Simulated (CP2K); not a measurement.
# C2H3Br (vinyl bromide), step by step

Aim: a geometry optimisation (PM6), then a geometry optimisation, then a band of images between two shapes (PM6) of C2H3Br (vinyl bromide). 

Program for the calculation: CP2K 2026.2.

5 further runs of the same task are left out: 2 that didn't finish, 3 set aside as unsound or not needed.

**What was measured.**

From NIST CCCBDB, for the gas: dipole moment 1.42 D.

Active Thermochemical Tables quotes, for the gas at 298.15 K: heat of formation 17.6 kcal/mol.

How close the calculation comes is told below.

## (1) The molecule

C2H3Br: 6 atoms, total charge 0, spin state singlet. SMILES: `C=CBr`. Geometry: relaxed at GFN2-xTB. The run starts from this shape.

Bond lengths: C1–C2 1.316 Å, C2–Br3 1.895 Å, C1–H4 1.077 Å, C1–H5 1.076 Å, C2–H6 1.078 Å. Angles: C1–C2–Br3 122.9°, C1–C2–H6 124.5°, Br3–C2–H6 112.6°, C2–C1–H4 122.3°, C2–C1–H5 120.5°, H4–C1–H5 117.1°.

## (2) A structure relaxation at PM6 (run 1)

File molecule.xyz:

```xyz
6

C     -0.549120     0.212970    -0.469300
C      0.418270     0.033260     0.405260
Br     1.200130    -1.660070     0.741920
H     -0.957300    -0.595910    -1.050980
H     -0.964090     1.192420    -0.631760
H      0.852120     0.817330     1.004860
```

File molecule.inp:

```
&GLOBAL
    PROJECT_NAME molecule
    RUN_TYPE GEO_OPT
    PRINT_LEVEL LOW
&END GLOBAL

&FORCE_EVAL
    METHOD Quickstep
    &DFT
        CHARGE 0
        MULTIPLICITY 1
        # Quickstep
        &QS
            METHOD PM6
            EPS_DEFAULT 1.0E-10
            &SE
                &COULOMB
                    CUTOFF [angstrom] 50
                    RC_RANGE [angstrom] 0
                &END COULOMB
                &EXCHANGE
                    CUTOFF [angstrom] 50
                    RC_RANGE [angstrom] 0
                &END EXCHANGE
            &END SE
        &END QS
        &POISSON
            PERIODIC NONE
            POISSON_SOLVER ANALYTIC
        &END POISSON
        # self-consistent field
        &SCF
            SCF_GUESS ATOMIC
            EPS_SCF 1.0E-06
            MAX_SCF 100
            ADDED_MOS 2
            &DIAGONALIZATION
                ALGORITHM STANDARD
            &END DIAGONALIZATION
            &MIXING
                METHOD DIRECT_P_MIXING
                ALPHA 0.4
            &END MIXING
        &END SCF
        &PRINT
            &MOMENTS
                PERIODIC F
                REFERENCE COM
                MAX_MOMENT 1
            &END MOMENTS
            &MULLIKEN OFF
            &END MULLIKEN
            &HIRSHFELD OFF
            &END HIRSHFELD
        &END PRINT
    &END DFT
    # structure
    &SUBSYS
        &CELL
            ABC [angstrom] 18.2 18.9 18.1
            PERIODIC NONE
        &END CELL
        &TOPOLOGY
            COORD_FILE_NAME molecule.xyz
            COORD_FILE_FORMAT XYZ
            &CENTER_COORDINATES
            &END CENTER_COORDINATES
        &END TOPOLOGY
    &END SUBSYS
&END FORCE_EVAL

&MOTION
    &GEO_OPT
        OPTIMIZER BFGS
        MAX_ITER 100
        MAX_FORCE 4.5E-04
        RMS_FORCE 3.0E-04
    &END GEO_OPT
    # extra output
    &PRINT
        &TRAJECTORY
            &EACH
                GEO_OPT 1
            &END EACH
        &END TRAJECTORY
        &FORCES ON
            &EACH
                GEO_OPT 1
            &END EACH
        &END FORCES
        &RESTART OFF
        &END RESTART
        &RESTART_HISTORY OFF
        &END RESTART_HISTORY
    &END PRINT
&END MOTION
```

On the command line:

```console
$ OMP_NUM_THREADS=1 cp2k.psmp molecule.inp > molecule.out
```

The log of the run:

```text
CP2K| version string:                                       CP2K version 2026.2
[...]
 GLOBAL| Method name                                                        CP2K
[...]
 GLOBAL| Run type                                                        GEO_OPT
[...]
                             - Atoms:                                          6
[...]
                             - Spherical basis functions:                     20
[...]
 Number of electrons:                                                         18
[...]
     1 P_Mix/Diag. 0.40E+00    0.0     0.76557979       -15.1050081707 -1.51E+01
[...]
  *** SCF run converged in    16 steps ***
[...]
 ENERGY| Total FORCE_EVAL ( QS ) energy [hartree]            -18.855672965116490
[...]
 OPT| Step number                                                              0
[...]
 OPT| Total energy [hartree]                                      -18.8556729651
[...]
 OPT| Step number                                                              3
[...]
 OPT| Total energy [hartree]                                      -18.8564431605
[...]
     9 DIIS/Diag.  0.21E-06    0.0     0.00000048       -18.8564438483 -1.05E-11
  *** SCF run converged in     9 steps ***
  Core-core repulsion energy [eV]:                            749.52800427716102
  Core Hamiltonian energy [eV]:                              -802.27630390608999
  Two-electron integral energy [eV]:                         -920.72326419568981
  Electronic energy [eV]:                                   -1262.63793600393478
  Total energy [eV]:                                         -513.10993172677388
  Atomic reference energy [eV]:                               513.86354856838375
  Heat of formation [kcal/mol]:                                17.37881859978969
[...]
 ENERGY| Total FORCE_EVAL ( QS ) energy [hartree]            -18.856443848339801
[...]
```

Run time: 0.52 s. Hardware: 1 thread of Arm Neoverse N1, shared host; peak memory 0.14 GiB.

Step by step:

```
step  energy from the first frame kept (eV)  largest force (eV/Å)
   1                                 0.0000                0.2283
   2                                -0.0017                0.1273
   3                                -0.0019                0.0226
   4                                -0.0019                0.0166
   5                                -0.0019                0.0166
```

After the run. Bond lengths: C1–C2 1.323 Å, C2–Br3 1.911 Å, C1–H4 1.084 Å, C1–H5 1.086 Å, C2–H6 1.086 Å. Angles: C1–C2–Br3 122.4°, C1–C2–H6 125.9°, Br3–C2–H6 111.7°, C2–C1–H4 124.6°, C2–C1–H5 122.6°, H4–C1–H5 112.9°.

## (3) A structure relaxation at PM6 (run 2)

File molecule.xyz:

```xyz
6

C     -0.549120     0.212970    -0.469300
C      0.418270     0.033260     0.405260
Br     1.200130    -1.660070     0.741920
H     -0.445762     0.870693    -1.315448
H     -1.488429    -0.300189    -0.358476
H      0.852120     0.817330     1.004860
```

File calc.inp:

```
&GLOBAL
  PROJECT_NAME calc
  RUN_TYPE GEO_OPT
  PRINT_LEVEL LOW
&END

&FORCE_EVAL
  METHOD QUICKSTEP
  &DFT
    ! Quickstep
    &QS
      METHOD PM6
      EPS_DEFAULT 1.0E-10
      &SE
        &COULOMB
          CUTOFF [angstrom] 50
          RC_RANGE [angstrom] 0
        &END
        &EXCHANGE
          CUTOFF [angstrom] 50
          RC_RANGE [angstrom] 0
        &END
      &END
    &END
    ! no periodic images
    &POISSON
      PERIODIC NONE
      POISSON_SOLVER ANALYTIC
    &END
    &SCF
      SCF_GUESS ATOMIC
      EPS_SCF 1.0E-06
      MAX_SCF 100
      ADDED_MOS 2
      &DIAGONALIZATION
        ALGORITHM STANDARD
      &END
      &MIXING
        METHOD DIRECT_P_MIXING
        ALPHA 0.4
      &END
    &END
    ! extra output
    &PRINT
      &MOMENTS
        PERIODIC F
        REFERENCE COM
        MAX_MOMENT 1
      &END
      &MULLIKEN OFF
      &END
      &HIRSHFELD OFF
      &END
    &END
  &END
  &SUBSYS
    ! box in angstrom
    &CELL
      ABC 18.7 18.5 18.3
      PERIODIC NONE
    &END
    &TOPOLOGY
      COORD_FILE_NAME molecule.xyz
      COORD_FILE_FORMAT XYZ
      &CENTER_COORDINATES
      &END
    &END
  &END
&END

&MOTION
  &GEO_OPT
    OPTIMIZER BFGS
    MAX_ITER 100
    MAX_FORCE 4.5E-04
    RMS_FORCE 3.0E-04
  &END
  ! extra output
  &PRINT
    &TRAJECTORY
      &EACH
        GEO_OPT 1
      &END
    &END
    &FORCES ON
      &EACH
        GEO_OPT 1
      &END
    &END
    &RESTART OFF
    &END
    &RESTART_HISTORY OFF
    &END
  &END
&END
```

On the command line:

```console
$ OMP_NUM_THREADS=1 cp2k.psmp -i calc.inp > calc.out 2>&1
```

The log of the run:

```text
CP2K| version string:                                       CP2K version 2026.2
[...]
 GLOBAL| Method name                                                        CP2K
[...]
 GLOBAL| Run type                                                        GEO_OPT
[...]
                             - Atoms:                                          6
[...]
                             - Spherical basis functions:                     20
[...]
 Number of electrons:                                                         18
[...]
     1 P_Mix/Diag. 0.40E+00    0.0     0.74010037       -15.1057978856 -1.51E+01
[...]
  *** SCF run converged in    22 steps ***
[...]
 ENERGY| Total FORCE_EVAL ( QS ) energy [hartree]            -18.813791094321687
[...]
 OPT| Step number                                                              0
[...]
 OPT| Total energy [hartree]                                      -18.8137910943
[...]
 OPT| Step number                                                             11
[...]
 OPT| Total energy [hartree]                                      -18.8564438635
[...]
     8 DIIS/Diag.  0.23E-06    0.0     0.00000062       -18.8564442576 -1.27E-11
  *** SCF run converged in     8 steps ***
  Core-core repulsion energy [eV]:                            749.54651864227287
  Core Hamiltonian energy [eV]:                              -802.27841626874431
  Two-electron integral energy [eV]:                         -920.75609047567946
  Electronic energy [eV]:                                   -1262.65646150658404
  Total energy [eV]:                                         -513.10994286431117
  Atomic reference energy [eV]:                               513.86354856838375
  Heat of formation [kcal/mol]:                                17.37856176205904
[...]
 ENERGY| Total FORCE_EVAL ( QS ) energy [hartree]            -18.856444257636781
[...]
```

Wall time 0.77 s (1 thread of Arm Neoverse N1, shared host); peak memory 0.14 GiB.

Steps, from the record of the run:

```
step  energy from the first frame kept (eV)  largest force (eV/Å)
   1                                 0.0000                0.9570
   2                                -0.3357                2.5265
   3                                -0.5418                0.9643
   4                                -0.6392                0.6452
   5                                -0.7121                0.5479
   6                                -0.7204                0.5853
   7                                -0.7232                0.2516
   8                                -0.7243                0.2288
   9                                -0.7252                0.0889
  10                                -0.7254                0.0437
  11                                -0.7255                0.0152
  12                                -0.7255                0.0104
  13                                -0.7255                0.0104
```

After the run. Bond lengths: C1–C2 1.324 Å, C2–Br3 1.912 Å, C1–H4 1.086 Å, C1–H5 1.084 Å, C2–H6 1.086 Å. Angles: C1–C2–Br3 122.3°, C1–C2–H6 125.9°, Br3–C2–H6 111.8°, C2–C1–H4 122.6°, C2–C1–H5 124.5°, H4–C1–H5 112.9°.

## (4) A band of images between two shapes at PM6 (band type IT-NEB, end cart set, images 5, spring 0.02 Eh/bohr^2) (run 3)

File start.xyz:

```xyz
6

C      9.061903     9.913013     8.840753
C     10.034524     9.739788     9.721432
Br    10.819305     8.029763    10.058176
H      8.628515     9.122162     8.239421
H      8.615098    10.883488     8.647099
H     10.483854    10.515990    10.334444
```

File image2.xyz:

```xyz
6

C      9.042793     9.804149     8.946036
C     10.086132     9.704978     9.759473
Br    10.824311     8.021001    10.060454
H      8.246875     9.310368     8.327596
H      8.933664    10.818810     8.380802
H     10.509422    10.544898    10.366962
```

File image3.xyz:

```xyz
6

C      8.923351     9.870629     8.999875
C     10.103110     9.701708     9.794386
Br    10.826503     8.016512    10.063846
H      7.873497     9.999057     8.583216
H      9.404304    10.064051     8.024469
H     10.512431    10.552247    10.375531
```

File image4.xyz:

```xyz
6

C      9.027940     9.956096     8.968511
C     10.084829     9.706901     9.759349
Br    10.826355     8.020014    10.062775
H      8.239332    10.658754     8.645987
H      8.955346     9.308813     8.037089
H     10.509394    10.553626    10.367612
```

File end.xyz:

```xyz
6

C      9.062352     9.913212     8.840495
C     10.033952     9.740443     9.722573
Br    10.819135     8.029697    10.057096
H      8.614401    10.882930     8.647162
H      8.629818     9.121301     8.239627
H     10.483539    10.516620    10.334369
```

File qs.inp:

```
&FORCE_EVAL
  METHOD QS
  &DFT
    CHARGE 0
    MULTIPLICITY 1
    ! Quickstep
    &QS
      METHOD PM6
      EPS_DEFAULT 1.0E-10
      &SE
        &COULOMB
          CUTOFF [angstrom] 50
          RC_RANGE [angstrom] 0
        &END COULOMB
        &EXCHANGE
          CUTOFF [angstrom] 50
          RC_RANGE [angstrom] 0
        &END EXCHANGE
      &END SE
    &END QS
    &POISSON
      PERIODIC NONE
      POISSON_SOLVER ANALYTIC
    &END POISSON
    &SCF
      SCF_GUESS ATOMIC
      EPS_SCF 1.0E-06
      MAX_SCF 100
      ADDED_MOS 2
      &DIAGONALIZATION
        ALGORITHM STANDARD
      &END DIAGONALIZATION
      &MIXING
        METHOD DIRECT_P_MIXING
        ALPHA 0.4
      &END MIXING
    &END SCF
    ! extra output
    &PRINT
      &MULLIKEN OFF
      &END MULLIKEN
      &HIRSHFELD OFF
      &END HIRSHFELD
    &END PRINT
  &END DFT
  &SUBSYS
    &CELL
      ABC [angstrom] 18.7 18.9 18.4
      PERIODIC NONE
    &END CELL
    &TOPOLOGY
      COORD_FILE_NAME start.xyz
      COORD_FILE_FORMAT XYZ
    &END TOPOLOGY
  &END SUBSYS
&END FORCE_EVAL
! ionic moves
&MOTION
  &BAND
    BAND_TYPE IT-NEB
    NUMBER_OF_REPLICA 5
    K_SPRING 0.02
    ROTATE_FRAMES T
    ALIGN_FRAMES T
    &CONVERGENCE_CONTROL
      MAX_FORCE 0.001
      RMS_FORCE 0.0007
      MAX_DR 0.005
      RMS_DR 0.003
    &END CONVERGENCE_CONTROL
    &OPTIMIZE_BAND
      OPT_TYPE DIIS
      &DIIS
        MAX_STEPS 60
        N_DIIS 3
        NO_LS T
        STEPSIZE 0.5
        MAX_STEPSIZE 1.0
        MAX_SD_STEPS 5
      &END DIIS
    &END OPTIMIZE_BAND
    &REPLICA
      COORD_FILE_NAME start.xyz
    &END REPLICA
    &REPLICA
      COORD_FILE_NAME image2.xyz
    &END REPLICA
    &REPLICA
      COORD_FILE_NAME image3.xyz
    &END REPLICA
    &REPLICA
      COORD_FILE_NAME image4.xyz
    &END REPLICA
    &REPLICA
      COORD_FILE_NAME end.xyz
    &END REPLICA
    &PROGRAM_RUN_INFO
      INITIAL_CONFIGURATION_INFO T
    &END PROGRAM_RUN_INFO
    &CONVERGENCE_INFO ON
    &END CONVERGENCE_INFO
  &END BAND
  ! extra output
  &PRINT
    &RESTART OFF
    &END RESTART
    &RESTART_HISTORY OFF
    &END RESTART_HISTORY
  &END PRINT
&END MOTION
&GLOBAL
  PROJECT qs
  RUN_TYPE BAND
  PRINT_LEVEL LOW
&END GLOBAL
```

On the command line:

```console
$ OMP_NUM_THREADS=1 cp2k.psmp qs.inp > qs.out
```

The log of the run:

```text
CP2K| version string:                                       CP2K version 2026.2
 CP2K| Input file name                                                    qs.inp

[... 209 lines left out ...]
 BAND TOTAL ENERGY [au]        =                              -94.12485422067711
[... 101 lines left out ...]
 BAND TOTAL ENERGY [au]        =                              -94.15517223133088
[... 101 lines left out ...]
 BAND TOTAL ENERGY [au]        =                              -94.16992021160357
[... 101 lines left out ...]
 BAND TOTAL ENERGY [au]        =                              -94.17607897729856
[... 8 lines left out ...]
Program received signal SIGABRT: Process abort signal.
```

Wall time 6 s (1 thread of Arm Neoverse N1, shared host); peak memory 0.14 GiB.

No converged result was reached.

## (5) What came out

| quantity | value |
| --- | --- |
| run 1, PM6: total energy at the end | -18.85644 Eh |
| run 1, PM6: dipole moment | 1.51 D |
| run 1, PM6: heat of formation | 17.4 kcal/mol |
| run 2, PM6: total energy at the end | -18.85644 Eh |
| run 3, PM6 | no result (not converged) |

What this shows: The optimisation (run 1, PM6) took 4 steps. The optimisation (run 2, PM6) took 12 steps. At PM6: Experiment gives 1.42 D for the dipole moment (NIST CCCBDB), so the computed value is 0.09 D (6 %) too high. At PM6: The measured heat of formation at 298 K is 17.6 kcal/mol (Active Thermochemical Tables); the method is off by -0.2 kcal/mol. 1 of the 3 runs did not end normally.
